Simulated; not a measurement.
# C₆H₅I: single points with varied inputs

Aim: run C₆H₅I under a spread of inputs, and see what each costs and gives.

Program: an electronic-structure code, Gaussian basis. Level of theory: the settings change from run to run. These are calculated values, not measurements.

### 1 The relaxed structure

The structure was relaxed beforehand with PBE0-D4 in a triple-zeta def2 set. I takes a core potential in def2 sets; no spin-orbit term is included.

SMILES `Ic1ccccc1`, 12 atoms, charge 0, spin multiplicity 1.

Atoms are counted from 1 here; the program's logs count them from 0.

Bond lengths: I1–C2 2.087 Å, C2–C3 1.387 Å, C2–C7 1.387 Å, C3–C4 1.387 Å, C3–H8 1.083 Å, C4–C5 1.387 Å, C4–H9 1.084 Å, C5–C6 1.387 Å, C5–H10 1.084 Å, C6–C7 1.387 Å, C6–H11 1.084 Å, C7–H12 1.083 Å. Angles: I1–C2–C3 119.5°, I1–C2–C7 119.5°, C3–C2–C7 121.1°, C2–C3–C4 119.2°, C2–C3–H8 120.4°, C4–C3–H8 120.4°, C3–C4–C5 120.4°, C3–C4–H9 119.3°, C5–C4–H9 120.2°, C4–C5–C6 119.8°, C4–C5–H10 120.1°, C6–C5–H10 120.1°, C5–C6–C7 120.4°, C5–C6–H11 120.2°, C7–C6–H11 119.3°, C2–C7–C6 119.2°, C2–C7–H12 120.4°, C6–C7–H12 120.4°.

As a file:

```mol
C6H5I
  3D, bonds by distance, orders not assigned

 12 12  0  0  0  0  0  0  0  0999 V2000
   -0.7899   -3.2213   -0.6545 I   0  0
   -0.3022   -1.2324   -0.2504 C   0  0
   -0.6301   -0.6862    0.9812 C   0  0
   -0.3029    0.6362    1.2427 C   0  0
    0.3439    1.4024    0.2850 C   0  0
    0.6655    0.8427   -0.9422 C   0  0
    0.3445   -0.4784   -1.2178 C   0  0
   -1.1351   -1.2841    1.7291 H   0  0
   -0.5579    1.0663    2.2045 H   0  0
    0.5970    2.4349    0.4947 H   0  0
    1.1711    1.4350   -1.6963 H   0  0
    0.5958   -0.9151   -2.1760 H   0  0
  1  2  8  0
  2  3  8  0
  3  4  8  0
  4  5  8  0
  5  6  8  0
  6  7  8  0
  3  8  8  0
  4  9  8  0
  5 10  8  0
  6 11  8  0
  7 12  8  0
  2  7  8  0
M  END
```

### 2 rPW86-PBE/x2c-TZVPPall

Set apart from the defaults: charge -1, multiplicity 2.

Input file in.yaml:

```yaml
crystal:
  periodic: [false, false, false]
  atoms:
    - {symbol: I, position_ang: [-0.789867, -3.221256, -0.654541]}
    - {symbol: C, position_ang: [-0.302178, -1.232404, -0.250412]}
    - {symbol: C, position_ang: [-0.630086, -0.686248, 0.981163]}
    - {symbol: C, position_ang: [-0.302885, 0.636238, 1.242718]}
    - {symbol: C, position_ang: [0.343884, 1.402404, 0.284965]}
    - {symbol: C, position_ang: [0.665544, 0.842737, -0.942193]}
    - {symbol: C, position_ang: [0.344530, -0.478410, -1.217804]}
    - {symbol: H, position_ang: [-1.135058, -1.284143, 1.729140]}
    - {symbol: H, position_ang: [-0.557853, 1.066297, 2.204546]}
    - {symbol: H, position_ang: [0.597031, 2.434866, 0.494748]}
    - {symbol: H, position_ang: [1.171131, 1.434977, -1.696319]}
    - {symbol: H, position_ang: [0.595817, -0.915058, -2.175999]}
basis:
  gaussian: {orbitals: x2c-TZVPPall}
total_charge: -1
magnetization: {spin_polarized: true, initial_magnetization: 1}
hamiltonian: {xc: {name: rPW86-PBE}}
```

Started as:

```console
dft run in.yaml --threads 2 --pin off --events-out ev --progress --plain --max-ram 32768MiB --backend cuda --devices 0, --max-vram 18GiB
```

Output:

```text
Functional definition: rPW86-PBE
  name "rPW86-PBE"
  cite "Murray, Lee & Langreth, J. Chem. Theory Comput. 5, 2754 (2009) doi:10.1021/ct900365q"
  cite "Perdew, Burke & Ernzerhof, Phys. Rev. Lett. 77, 3865 (1996) doi:10.1103/PhysRevLett.77.3865"
  parent pbe
  exchange = rpw86_x
  correlation = pbe_c
1866 factors; their error is unknown
mean field evaluation 1: about -199976.8032 eV, gradient 6.1e1 eV
mean field evaluation 2: about -199766.1210 eV, gradient 1.9e2 eV
mean field evaluation 4: about -199987.5362 eV, gradient 4.0e1 eV
mean field evaluation 8: about -199996.3521 eV, gradient 7.7e0 eV
mean field evaluation 16: about -199996.7325 eV, gradient 5.0e-1 eV
mean field evaluation 32: about -199996.8257 eV, gradient 3.5e-1 eV
mean field evaluation 64: about -199996.8509 eV, gradient 2.6e-2 eV
mean field evaluation 96: about -199996.6977 eV, gradient 4.1e-1 eV
mean field -199996.85110387 eV, -7349.7487153326 hartree, gradient 2.0e-6 eV, S^2 0.751869; 14 other end points of the search recorded, 0 dependent functions left out
reference -199996.85121996 eV, -7349.7487195990 hartree; 48, 47 occupied and 268, 269 virtual orbitals, 1866 factors
Total energy: -199996.85121996 eV, -7349.7487195990 hartree
Relativity: scalar
```

It took 35 s on 1 × H100 (card shared with other runs) with 2 threads of AMD EPYC 7R13, shared host; peak host memory 1.1 GiB.

⟨S²⟩ 0.752.

### 3 B3LYP5/def2-mTZVP

Changes to in.yaml since step 2:

```diff
@@ -16,5 +16,3 @@
 basis:
-  gaussian: {orbitals: x2c-TZVPPall}
-total_charge: -1
-magnetization: {spin_polarized: true, initial_magnetization: 1}
-hamiltonian: {xc: {name: rPW86-PBE}}
+  gaussian: {orbitals: def2-mTZVP}
+hamiltonian: {xc: {name: B3LYP5}}
```

Started as:

```console
dft run in.yaml --threads 2 --pin off --events-out ev --progress --plain --max-ram 32768MiB --backend cpu
```

Output, shortened:

```text
Functional definition: B3LYP5
  name "B3LYP5"
  cite "Stephens, Devlin, Chabalowski & Frisch, J. Phys. Chem. 98, 11623 (1994) doi:10.1021/j100096a001"
  cite "Becke, Phys. Rev. A 38, 3098 (1988) doi:10.1103/PhysRevA.38.3098"
  cite "Lee, Yang & Parr, Phys. Rev. B 37, 785 (1988) doi:10.1103/PhysRevB.37.785"
  cite "Vosko, Wilk & Nusair, Can. J. Phys. 58, 1200 (1980) doi:10.1139/p80-159"
[...]
1687 factors; their error is unknown
[...]
mean field -14399.59847615 eV, -529.1754836002 hartree, gradient 6.4e-5 eV, S^2 0.000000; 0 other end points of the search recorded, 0 dependent functions left out
reference -14399.59875925 eV, -529.1754940037 hartree; 33, 33 occupied and 132, 132 virtual orbitals, 1687 factors
Total energy: -14399.59875925 eV, -529.1754940037 hartree
```

It took 4.5 s on 2 threads of AMD EPYC 7R13, shared host; peak memory 0.41 GiB.

### 4 rPW86-PBE/def2-mTZVPP

Set apart from the defaults: a grid of angular degree 23.

Changes to in.yaml since step 3:

```diff
@@ -16,3 +16,3 @@
 basis:
-  gaussian: {orbitals: def2-mTZVP}
-hamiltonian: {xc: {name: B3LYP5}}
+  gaussian: {orbitals: def2-mTZVPP, final_grid: {core_spheres: 8, valence_spheres: 7, degree: 23}}
+hamiltonian: {xc: {name: rPW86-PBE}}
```

The command is unchanged.

Output:

```text
Functional definition: rPW86-PBE
  name "rPW86-PBE"
  cite "Murray, Lee & Langreth, J. Chem. Theory Comput. 5, 2754 (2009) doi:10.1021/ct900365q"
  cite "Perdew, Burke & Ernzerhof, Phys. Rev. Lett. 77, 3865 (1996) doi:10.1103/PhysRevLett.77.3865"
  parent pbe
  exchange = rpw86_x
  correlation = pbe_c
1707 factors; their error is unknown
mean field evaluation 1: about -14319.1303 eV, gradient 1.7e2 eV
mean field evaluation 2: about -12326.0794 eV, gradient 5.9e2 eV
mean field evaluation 4: about -14419.9803 eV, gradient 4.3e1 eV
mean field evaluation 8: about -14425.1115 eV, gradient 1.3e0 eV
mean field evaluation 16: about -14425.0751 eV, gradient 5.8e-3 eV
mean field -14425.07508728 eV, -530.1117317903 hartree, gradient 5.4e-5 eV, S^2 0.000000; 0 other end points of the search recorded, 0 dependent functions left out
reference -14425.07519737 eV, -530.1117358362 hartree; 33, 33 occupied and 142, 142 virtual orbitals, 1707 factors
Total energy: -14425.07519737 eV, -530.1117358362 hartree
```

Run time: 4.2 s. Hardware: 2 threads of AMD EPYC 7R13, shared host; peak memory 0.25 GiB.

### 5 B97M-V/def2-mTZVPP

This run has high accuracy.

Changes to in.yaml since step 4:

```diff
@@ -16,3 +16,4 @@
 basis:
-  gaussian: {orbitals: def2-mTZVPP, final_grid: {core_spheres: 8, valence_spheres: 7, degree: 23}}
-hamiltonian: {xc: {name: rPW86-PBE}}
+  gaussian: {orbitals: def2-mTZVPP}
+hamiltonian: {xc: {name: B97M-V}}
+accuracy: high
```

Same command.

Output, shortened:

```text
Functional definition: B97M-V
  name "B97M-V"
  cite "Mardirossian & Head-Gordon, J. Chem. Phys. 142, 074111 (2015) doi:10.1063/1.4907719"
  cite "Becke, J. Chem. Phys. 107, 8554 (1997) doi:10.1063/1.475007"
  cite "Vydrov & Van Voorhis, J. Chem. Phys. 133, 244103 (2010) doi:10.1063/1.3521275"
  # Of w^i u^j: cxij and so on, Table III.
[...]
  gx(w, u) = cx00 + cx01*u + cx02*u^2 + (cx10 + cx11*u)*w
  gss(w, u) = css00 + css02*u^2 + css10*w + (css32*w^3 + css42*w^4)*u^2
  gos(w, u) = cos00 + cos01*u + cos03*u^3 + cos10*w + cos32*w^3*u^2
[...]
      + integral(e_c_pw_mod_opposite_spin*gos(b97_w_opposite, b97_u_opposite)) + vv10(b, c)
3745 factors; integrals over basis functions are off by at most 2.4e-8 eV
[...]
mean field -14404.11680208 eV, -529.3415290154 hartree, gradient 3.5e-8 eV, S^2 0.000000; 0 other end points of the search recorded, 0 dependent functions left out
reference -14404.11680770 eV, -529.3415292221 hartree; 33, 33 occupied and 142, 142 virtual orbitals, 3745 factors
Total energy: -14404.11680770 eV, -529.3415292221 hartree
```

Wall time 81 s (2 threads of AMD EPYC 7R13, shared host); peak memory 1.2 GiB.

### 6 rPW86-PBE/def2-TZVPP

Set apart from the defaults: charge -1, multiplicity 2, atoms shaken by 0.15 Å, relativity set to scalar.

Input file in.yaml:

```yaml
crystal:
  periodic: [false, false, false]
  atoms:
    - {symbol: I, position_ang: [-0.673874, -3.223849, -0.645779]}
    - {symbol: C, position_ang: [-0.104495, -1.404355, -0.243405]}
    - {symbol: C, position_ang: [-0.565988, -0.753432, 1.003440]}
    - {symbol: C, position_ang: [-0.445497, 0.487647, 1.531830]}
    - {symbol: C, position_ang: [0.257144, 1.324403, 0.360901]}
    - {symbol: C, position_ang: [0.598963, 0.978247, -1.137988]}
    - {symbol: C, position_ang: [0.169236, -0.331854, -1.174021]}
    - {symbol: H, position_ang: [-1.423759, -1.207437, 1.614356]}
    - {symbol: H, position_ang: [-0.435221, 1.170327, 2.236719]}
    - {symbol: H, position_ang: [0.668896, 2.203038, 0.410012]}
    - {symbol: H, position_ang: [1.087171, 1.512070, -1.651594]}
    - {symbol: H, position_ang: [0.617491, -0.935185, -1.967545]}
basis:
  gaussian: {orbitals: def2-TZVPP}
total_charge: -1
magnetization: {spin_polarized: true, initial_magnetization: 1}
hamiltonian: {xc: {name: rPW86-PBE}, pseudopotentials: {relativity: scalar}}
output: {forces: true}
```

Started as:

```console
dft run in.yaml --threads 2 --pin off --events-out ev --progress --plain --max-ram 32768MiB --backend cuda --devices 0, --max-vram 18GiB
```

Output, shortened:

```text
Functional definition: rPW86-PBE
  name "rPW86-PBE"
  cite "Murray, Lee & Langreth, J. Chem. Theory Comput. 5, 2754 (2009) doi:10.1021/ct900365q"
  cite "Perdew, Burke & Ernzerhof, Phys. Rev. Lett. 77, 3865 (1996) doi:10.1103/PhysRevLett.77.3865"
  parent pbe
[...]
1742 factors; their error is unknown
[...]
mean field -14423.87171904 eV, -530.0675088235 hartree, gradient 1.8e-5 eV, S^2 0.758432; 4 other end points of the search recorded, 0 dependent functions left out
[...]
reference -14423.87183305 eV, -530.0675130131 hartree; 34, 33 occupied and 272, 273 virtual orbitals, 1742 factors
Total energy: -14423.87183305 eV, -530.0675130131 hartree
Relativity: scalar
Atom 0 at    -0.673874    -3.223849    -0.645779 Å, force    -1.097961    -3.163395    -0.954659 eV/Å
Atom 1 at    -0.104495    -1.404355    -0.243405 Å, force    -0.001126     6.966410     2.945603 eV/Å
Atom 2 at    -0.565988    -0.753432     1.003440 Å, force    -3.697841    -2.776001     3.362047 eV/Å
Atom 3 at    -0.445497     0.487647     1.531830 Å, force     4.134731     0.469595    -9.852727 eV/Å
Atom 4 at     0.257144     1.324403     0.360901 Å, force    -0.961553    -2.944249    -1.599767 eV/Å
Atom 5 at     0.598963     0.978247    -1.137988 Å, force    -9.701045    -9.244376    13.104842 eV/Å
Atom 6 at     0.169236    -0.331854    -1.174021 Å, force     3.092807    -3.145115    -3.873351 eV/Å
Atom 7 at    -1.423759    -1.207437     1.614356 Å, force     1.215444    -1.019790    -0.496653 eV/Å
Atom 8 at    -0.435221     1.170327     2.236719 Å, force    -1.074681     1.999174     4.438529 eV/Å
Atom 9 at     0.668896     2.203038     0.410012 Å, force     1.913351     5.442681     2.020811 eV/Å
Atom 10 at     1.087171     1.512070    -1.651594 Å, force     6.458172     7.090861    -7.437915 eV/Å
Atom 11 at     0.617491    -0.935185    -1.967545 Å, force    -0.280297     0.324206    -1.656760 eV/Å
Dipole moment:    -0.116737    -0.868777    -0.169023 e Å
```

Wall time 21 s (1 × H100 (card shared with other runs) with 2 threads of AMD EPYC 7R13, shared host); peak host memory 1 GiB.

Largest force 18.743 eV/Å, ⟨S²⟩ 0.758.

(Part 1 of 2 ends here.)
